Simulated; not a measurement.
**The first electron to leave Pa⁶⁺**

Pa⁶⁺ stands in [Hg] 6p5. From which sub-shell is an electron easiest to take? Each removal is a run of its own. The parent's configuration is the lowest that an earlier search found at this level.

The numbers are computed with a radial shooting solver on a logarithmic mesh, Libxc functionals (scalar-relativistic Kohn-Sham, PBE, spin-polarised, spherical densities, finite nucleus; open shells are filled with parallel spins first), except any that are marked as measured or tabulated.

4 further runs of the same task are left out: 4 set aside as unsound or not needed.

## (1) The atom as given

* element: protactinium (Z = 91)
* charge: +6
* electrons: 85
* configuration: [Hg] 6p5
* nuclear rms radius: 5.6995 fm

Outer shells as boxes (Hund's rule):

Pa⁶⁺
```
[Hg] core
6p [↑↓][↑↓][↑ ]
```

In the logs a row gives level, spin channel, occupation and eigenvalue; Etot, Ekin, Encl (electron-nucleus), Eh (Hartree) and Exc are energies, all in hartree; err is the last residual, it the number of iterations.

## (2) The parent, Pa⁶⁺

From an earlier run at this level the parent has E = -27183.646135 hartree and these outer levels (eV):

```csv
level,occupation,energy (eV)
5p up,3,-267.38
5p down,3,-267.25
5d up,5,-162.65
5d down,5,-162.46
6s up,1,-109.86
6s down,1,-109.02
6p up,3,-83.271
6p down,2,-82.327
```

## (3) Remove 6p: [Hg] 6p4

Input:

```text
Z 91
configuration [Hg] 6p4
relativity scalar-relativistic
functional pbe,pbe
spin polarised
nucleus finite rms 5.6995 fm
c 137.035999084
```

Log:

```text
1s      1   1.0000       -4151.79931563
2s      1   1.0000        -775.76164014
2p      1   3.0000        -647.87204991
3s      1   1.0000        -197.55170501
3p      1   3.0000        -161.92489955
3d      1   5.0000        -130.38076706
4s      1   1.0000         -52.36275535
4p      1   3.0000         -40.70947419
4d      1   5.0000         -28.76784318
4f      1   7.0000         -16.04879580
5s      1   1.0000         -13.99795740
5p      1   3.0000         -10.40337080
5d      1   5.0000          -6.54880140
6s      1   1.0000          -4.56950617
6p      1   3.0000          -3.56280683
1s      2   1.0000       -4151.79546182
2s      2   1.0000        -775.75979930
2p      2   3.0000        -647.86908820
3s      2   1.0000        -197.54931870
3p      2   3.0000        -161.92223994
3d      2   5.0000        -130.37823511
4s      2   1.0000         -52.35887850
4p      2   3.0000         -40.70539962
4d      2   5.0000         -28.76335432
4f      2   7.0000         -16.04408370
5s      2   1.0000         -13.98788589
5p      2   3.0000         -10.39339289
5d      2   5.0000          -6.53291356
6s      2   1.0000          -4.50091295
6p      2   1.0000          -3.48581220
Etot -27180.393033129603
Ekin 31785.48136447248
Encl -68375.81366593065
Eh 9869.39127809873
Exc -459.45200977016464
err 1.6995758679452373e-08
it 14
```

E − E(parent) = 88.521 eV.

## (4) Remove 6s: [Xe] 4f14 5d10 6s1 6p5

Input: that of step 3 with these lines changed.

```diff
@@ -1,3 +1,3 @@
 Z 91
-configuration [Hg] 6p4
+configuration [Xe] 4f14 5d10 6s1 6p5
 relativity scalar-relativistic
```

Log:

```text
1s      1   1.0000       -4151.86988967
2s      1   1.0000        -775.83103815
2p      1   3.0000        -647.94074507
3s      1   1.0000        -197.62195540
3p      1   3.0000        -161.99501227
3d      1   5.0000        -130.45086664
4s      1   1.0000         -52.43283335
4p      1   3.0000         -40.77941625
4d      1   5.0000         -28.83769725
4f      1   7.0000         -16.11865991
5s      1   1.0000         -14.06471594
5p      1   3.0000         -10.46897416
5d      1   5.0000          -6.61136847
6s      1   1.0000          -4.60930172
6p      1   3.0000          -3.59229641
1s      2   1.0000       -4151.86495935
2s      2   1.0000        -775.82845142
2p      2   3.0000        -647.93762888
3s      2   1.0000        -197.61897405
3p      2   3.0000        -161.99188737
3d      2   5.0000        -130.44788854
4s      2   1.0000         -52.42812891
4p      2   3.0000         -40.77431660
4d      2   5.0000         -28.83200682
4f      2   7.0000         -16.11276838
5s      2   1.0000         -14.05341117
5p      2   3.0000         -10.45626136
5d      2   5.0000          -6.58959261
6s      2   0.0000          -4.53730991
6p      2   2.0000          -3.52042533
Etot -27179.37709946595
Ekin 31783.81346021487
Encl -68367.72006111889
Eh 9863.875755906938
Exc -459.34625446886946
err 1.6004219541744723e-08
it 14
```

E − E(parent) = 116.17 eV.

## (5) Remove 5d: [Xe] 4f14 5d9 6s2 6p5

Input:

```text
Z 91
configuration [Xe] 4f14 5d9 6s2 6p5
relativity scalar-relativistic
functional pbe,pbe
spin polarised
nucleus finite rms 5.6995 fm
c 137.035999084
```

Log:

```text
1s      1   1.0000       -4152.14573514
2s      1   1.0000        -776.12818174
2p      1   3.0000        -648.23756397
3s      1   1.0000        -197.90250727
3p      1   3.0000        -162.27527552
3d      1   5.0000        -130.73539964
4s      1   1.0000         -52.69914079
4p      1   3.0000         -41.04351873
4d      1   5.0000         -29.10149093
4f      1   7.0000         -16.38189766
5s      1   1.0000         -14.29676077
5p      1   3.0000         -10.68242970
5d      1   5.0000          -6.79223044
6s      1   1.0000          -4.67402506
6p      1   3.0000          -3.63465041
1s      2   1.0000       -4152.14358774
2s      2   1.0000        -776.11967575
2p      2   3.0000        -648.22956457
3s      2   1.0000        -197.89800771
3p      2   3.0000        -162.27032150
3d      2   5.0000        -130.72832395
4s      2   1.0000         -52.69018141
4p      2   3.0000         -41.03501613
4d      2   5.0000         -29.09165333
4f      2   7.0000         -16.37113999
5s      2   1.0000         -14.25816413
5p      2   3.0000         -10.63962871
5d      2   4.0000          -6.74695888
6s      2   1.0000          -4.62825076
6p      2   2.0000          -3.59085147
Etot -27177.293771477653
Ekin 31782.769905674642
Encl -68344.9470686083
Eh 9843.777350704742
Exc -458.89395924874464
err 1.2640188372581342e-08
it 14
```

E − E(parent) = 172.86 eV.

## (6) Remove 5p: [Kr] 4d10 4f14 5s2 5p5 5d10 6s2 6p5

Input:

```text
Z 91
configuration [Kr] 4d10 4f14 5s2 5p5 5d10 6s2 6p5
relativity scalar-relativistic
functional pbe,pbe
spin polarised
nucleus finite rms 5.6995 fm
c 137.035999084
```

Log:

```text
1s      1   1.0000       -4152.30907350
2s      1   1.0000        -776.23616125
2p      1   3.0000        -648.34959426
3s      1   1.0000        -198.00655179
3p      1   3.0000        -162.37977500
3d      1   5.0000        -130.83609857
4s      1   1.0000         -52.80010229
4p      1   3.0000         -41.14398477
4d      1   5.0000         -29.20030587
4f      1   7.0000         -16.48013339
5s      1   1.0000         -14.36602864
5p      1   3.0000         -10.73956122
5d      1   5.0000          -6.83397440
6s      1   1.0000          -4.68367020
6p      1   3.0000          -3.64133401
1s      2   1.0000       -4152.29786503
2s      2   1.0000        -776.23013118
2p      2   3.0000        -648.34043094
3s      2   1.0000        -197.99934637
3p      2   3.0000        -162.37177911
3d      2   5.0000        -130.82826115
4s      2   1.0000         -52.78815580
4p      2   3.0000         -41.13180501
4d      2   5.0000         -29.18675425
4f      2   7.0000         -16.46518614
5s      2   1.0000         -14.31557813
5p      2   2.0000         -10.68974065
5d      2   5.0000          -6.78850889
6s      2   1.0000          -4.64392684
6p      2   2.0000          -3.60023383
Etot -27173.403840442556
Ekin 31778.016289275907
Encl -68329.41159770984
Eh 9836.707355575973
Exc -458.7158875845962
err 1.536961198527719e-08
it 14
```

E − E(parent) = 278.71 eV.

## (7) Results

```csv
case,final configuration,Δ-SCF (eV),−ε of the level emptied (eV)
remove 6p,[Hg] 6p4,88.521,82.327
remove 6s,[Xe] 4f14 5d10 6s1 6p5,116.17,109.02
remove 5d,[Xe] 4f14 5d9 6s2 6p5,172.86,162.46
remove 5p,[Kr] 4d10 4f14 5s2 5p5 5d10 6s2 6p5,278.71,267.25
```

The 6p electron leaves first, at 88.521 eV; the next cheapest, 6s, costs 116.17 eV. 6p is also the highest occupied level of the parent. NIST lists 85 eV (theoretical), between the same two configurations. Open shells are spherical and high-spin; term and fine-structure splittings are not resolved. Spin-orbit splitting is averaged out at the scalar-relativistic level.

Cost: 5 timed runs behind this took 0.26 to 0.27 s of wall time each (median 0.26 s), on one thread (processor not recorded).
